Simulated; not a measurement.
# Tb4S: a trial structure relaxed, part 2 of 2

Aim: relax a trial structure of Tb4S and see where it ends.

DFT PBE, scalar-relativistic, plane waves, PAW; 4f electrons in the core of a trivalent norm-conserving potential. Earlier steps stand in the parts before.

## 4. Relaxation on the finer mesh

The end of the coarse run is made exact in the group found at a tolerance of 0.06 Å and reduced to its primitive cell.

The input, input.yaml:

```yaml
crystal:
  lattice:
    - [-3.2979452861, 3.2979452861, 3.2979452861]
    - [3.2979452861, -3.2979452861, 3.2979452861]
    - [3.2979452861, 3.2979452861, -3.2979452861]
  atoms:
    - { symbol: Tb, position: [0.0, 0.0, 0.5] }
    - { symbol: Tb, position: [0.5, 0.0, 0.0] }
    - { symbol: Tb, position: [0.0, 0.5, 0.0] }
    - { symbol: Tb, position: [0.5, 0.5, 0.5] }
    - { symbol: S, position: [0.0, 0.0, 0.0] }
basis:
  ecutwfc: 690
kpoints:
  mp_grid: { grid: [8, 8, 8] }
hamiltonian:
  xc: pbe
  pseudopotentials:
    kind: paw
    paw: { Tb: "pseudopotentials/pbe/nc/lanthanide_3plus/Tb.nc.paw" }
scf:
  occupations: { method: gaussian, width: 0.1 }
output:
  forces: true
  stress: true
  eigenvalues: true
relax:
  adjacent_minimum: "off"
  f_tol: 0.01
  max_steps: 80
  cell: { stress_tol: 0.05 }
```

Launch:

```bash
$ dft run input.yaml --threads 1 --pin off --max-ram 2560MiB --backend cpu --events-out ev --progress --plain --runs-dir out
```

Output (excerpt; [...] marks lines left out):

```text
Warning: RAYON_NUM_THREADS=1 ignored (pool sized by the plan → 1); use --threads N
Tb: read from a norm-conserving record beside PAW files; such a site has no one-centre terms, and under a hybrid no exact exchange with its core (scaled_semilocal), whatever hamiltonian.pseudopotentials.frozen_core_exchange says
[...]
Pseudopotentials: kind: paw
Pseudopotential: Tb, nc, valence charge 11, recommended cutoff 680.284656 eV (normal), <dir>
Pseudopotential: S, paw, valence charge 6, recommended cutoff 420 eV (normal), S.paw
Functional definition: PBE
[...]
Crystal: 5 atoms, lattice volume = 143.480 Å³
Basis set: ecut = 690 eV, 5895 PW (Γ), exchange–correlation on 100×100×100 points (8 copies of the dense FFT grid, shifted against one another)
Bands: 30, of which v1, the nominal top of the filled ones, is band 25 counted from 1 (24 counted from 0)
Symmetry: 48 space group operations
[...]
  atom   5  S     -0.00000000     0.00000000    -0.00000000
[...]
--- Stress (GPa, compression-positive) ---
       -0.024114       0.000000      -0.000000
        0.000000      -0.024114       0.000000
       -0.000000       0.000000      -0.024114
  P = ⅓ Tr σ = -0.0241 GPa (-0.241 kbar)
--- Band table (eV; the first three rows and the last of 29) ---
[...]
--- Relaxed structure (2 steps of the walk, 2 accepted, 1 SCFs on fresh bases) ---
  F+E_penalty+E_count = -5545.11735929 eV   max|allowed force component| = 7.488e-30 eV/Å   (the final SCF, on the basis selected at the relaxed cell)
  cell:  # Å, volume = 143.8119 Å³
    - [-3.3004886127085027, 3.3004886127085027, 3.3004886127085027]
    - [3.3004886127085027, -3.3004886127085027, 3.3004886127085027]
    - [3.3004886127085027, 3.3004886127085027, -3.3004886127085027]
  atoms:
    - { symbol: Tb, position: [0.0, 0.0, 0.5] }
    - { symbol: Tb, position: [0.5, 0.0, 0.0] }
    - { symbol: Tb, position: [0.0, 0.5, 0.0] }
    - { symbol: Tb, position: [0.5, 0.5, 0.5] }
    - { symbol: S, position: [-3.041555955853627e-36, 1.9465958117463218e-35, 2.2264189596848556e-35] }
```

It took 34 s on 1 thread of Arm Neoverse V2, shared host; peak memory 0.53 GiB.

Relaxation path:

```
step  E - E(step 1) (eV/cell)  largest force component (eV/Å)  pressure (GPa)  volume (Å³)
   1                   0.0000                          0.0000            0.08       143.48
   2                   0.0000                          0.0000           -0.02       143.81
   3                  -0.0001                          0.0000           -0.02       143.81
```

Step 1 is the start. Step 3 repeats the geometry before it on a plane-wave basis chosen anew for that cell, so its energy need not be comparable with the rows above.

Lengths and angles in the start's conventional setting:

|  | before | after | change |
| --- | --- | --- | --- |
| a (Å) | 6.596 | 6.601 | +0.1 % |
| b (Å) | 6.596 | 6.601 | +0.1 % |
| c (Å) | 6.596 | 6.601 | +0.1 % |
| volume (Å³/atom) | 28.70 | 28.76 | +0.2 % |
| shortest distance (Å) | 2.856 | 2.858 | +0.1 % |
| space group (0.01 Å) | Im-3m | Im-3m | same |

The run keeps the 48 symmetry operations of the start, so it could not have lowered the symmetry.

## 5. Variant: mp_grid.grid [3, 3, 3]

The input, input.yaml:

```yaml
crystal:
  lattice:
    - [-3.3004886127, 3.3004886127, 3.3004886127]
    - [3.3004886127, -3.3004886127, 3.3004886127]
    - [3.3004886127, 3.3004886127, -3.3004886127]
  atoms:
    - { symbol: Tb, position: [0.0, 0.0, 0.5] }
    - { symbol: Tb, position: [0.5, 0.0, 0.0] }
    - { symbol: Tb, position: [0.0, 0.5, 0.0] }
    - { symbol: Tb, position: [0.5, 0.5, 0.5] }
    - { symbol: S, position: [0.0, 0.0, 0.0] }
basis:
  ecutwfc: 690
kpoints:
  mp_grid: { grid: [3, 3, 3] }
hamiltonian:
  xc: pbe
  pseudopotentials:
    kind: paw
    paw: { Tb: "pseudopotentials/pbe/nc/lanthanide_3plus/Tb.nc.paw" }
scf:
  occupations: { method: gaussian, width: 0.1 }
output:
  forces: true
  eigenvalues: true
  stress: true
```

Launch:

```bash
$ dft run input.yaml --threads 1 --pin off --max-ram 2560MiB --backend cpu --events-out ev --progress --plain --runs-dir out
```

Output (excerpt; [...] marks lines left out):

```text
Warning: RAYON_NUM_THREADS=1 ignored (pool sized by the plan → 1); use --threads N
Tb: read from a norm-conserving record beside PAW files; such a site has no one-centre terms, and under a hybrid no exact exchange with its core (scaled_semilocal), whatever hamiltonian.pseudopotentials.frozen_core_exchange says
[...]
[... 4 set-up lines as earlier in the session ...]
[...]
Crystal: 5 atoms, lattice volume = 143.812 Å³
Basis set: ecut = 690 eV, 5895 PW (Γ), exchange–correlation on 100×100×100 points (8 copies of the dense FFT grid, shifted against one another)
Bands: 30, of which v1, the nominal top of the filled ones, is band 25 counted from 1 (24 counted from 0)
[... 1 set-up line as earlier in the session ...]
[...]
k-points: 4 of 27
[...]
SCF iter   1: F=—  HF=-5545.280968 eV  |F-HF|=—  |Δ(HF+E_count)|=         —  Δρ=1.57e-2  dr2=4.54e-1  ethr=3.10e-3  ⟨swp⟩=7.5  Hψ=536  notcnv=0
[...]
SCF iter   7: F=-5545.185054 eV  HF=-5545.185054 eV  |F-HF|=7.28e-11  |Δ(HF+E_count)|=   1.41e-7  Δρ=2.30e-6  dr2=1.11e-8  ethr=2.00e-10  ⟨swp⟩=10.2  Hψ=616  notcnv=0
[...]
SCF converged after 7 iterations
Free energy (F): -5545.185054 eV
[...]
E sigma→0 (E₀):  -5545.165488 eV
Entropy (-TS):   -0.039131 eV (-7.826 meV/atom)
Fermi energy:    10.372845 eV
[...]
--- Forces (eV/Å), atoms counted from 1 ---
  atom   1  Tb     0.00000000     0.00000000    -0.00000000
  atom   2  Tb     0.00000000    -0.00000000    -0.00000000
  atom   3  Tb     0.00000000    -0.00000000     0.00000000
  atom   4  Tb     0.00000000     0.00000000     0.00000000
  atom   5  S     -0.00000000     0.00000000     0.00000000
[...]
--- Stress (GPa, compression-positive) ---
       -0.110255       0.000000      -0.000000
        0.000000      -0.110255      -0.000000
       -0.000000      -0.000000      -0.110255
  P = ⅓ Tr σ = -0.1103 GPa (-1.103 kbar)
--- Band table (eV) ---
[...]
```

Run time: 1.9 s. Hardware: 1 thread of Arm Neoverse V2, shared host; peak memory 0.39 GiB.

| run | ending | energy change | pressure (GPa) | gap (eV) | force (eV/Å) | cycles | time |
| --- | --- | --- | --- | --- | --- | --- | --- |
| step 4 | converged | 0 | 0.0 | 0.00 | 0.00 | - | 34 s |
| variant | converged | -13.5 meV/atom | -0.1 | 0.00 | 0.00 | 7 | 1.9 s |

Changing the k-point mesh moves the energy by -13.5 meV/atom. The energy is not variational in the mesh, so the sign tells nothing. These settings are too coarse to quote as the system's properties.

## 6. Results

What follows sums up all 2 parts. Changes of volume or cell count from the first structure of part 1.

| quantity | value |
| --- | --- |
| symmetry at the end (tolerance 0.05 Å) | space group Im-3m (No. 229) |
| conventional cell | a = 6.601 Å, b = 6.601 Å, c = 6.601 Å, α = 90.00°, β = 90.00°, γ = 90.00° |
| volume | 28.76 Å³/atom |
| energy over the elements | -0.25 eV/atom |
| gap on the mesh | none (metal) |

In words: The symmetry goes from space group I-43m (No. 217) to space group Im-3m (No. 229), and the volume per atom shrinks by 15.8 % from the first guess. It lies below the elements, which doesn't yet make it stable: competing phases were not computed in this session. No finished test with a distortion of lower symmetry is shown, so the end may be a saddle point. Spin-orbit coupling is left out for Tb. The lanthanide's 4f electrons sit in the core of its potential, so it is trivalent by construction and shows no f bands or moments.

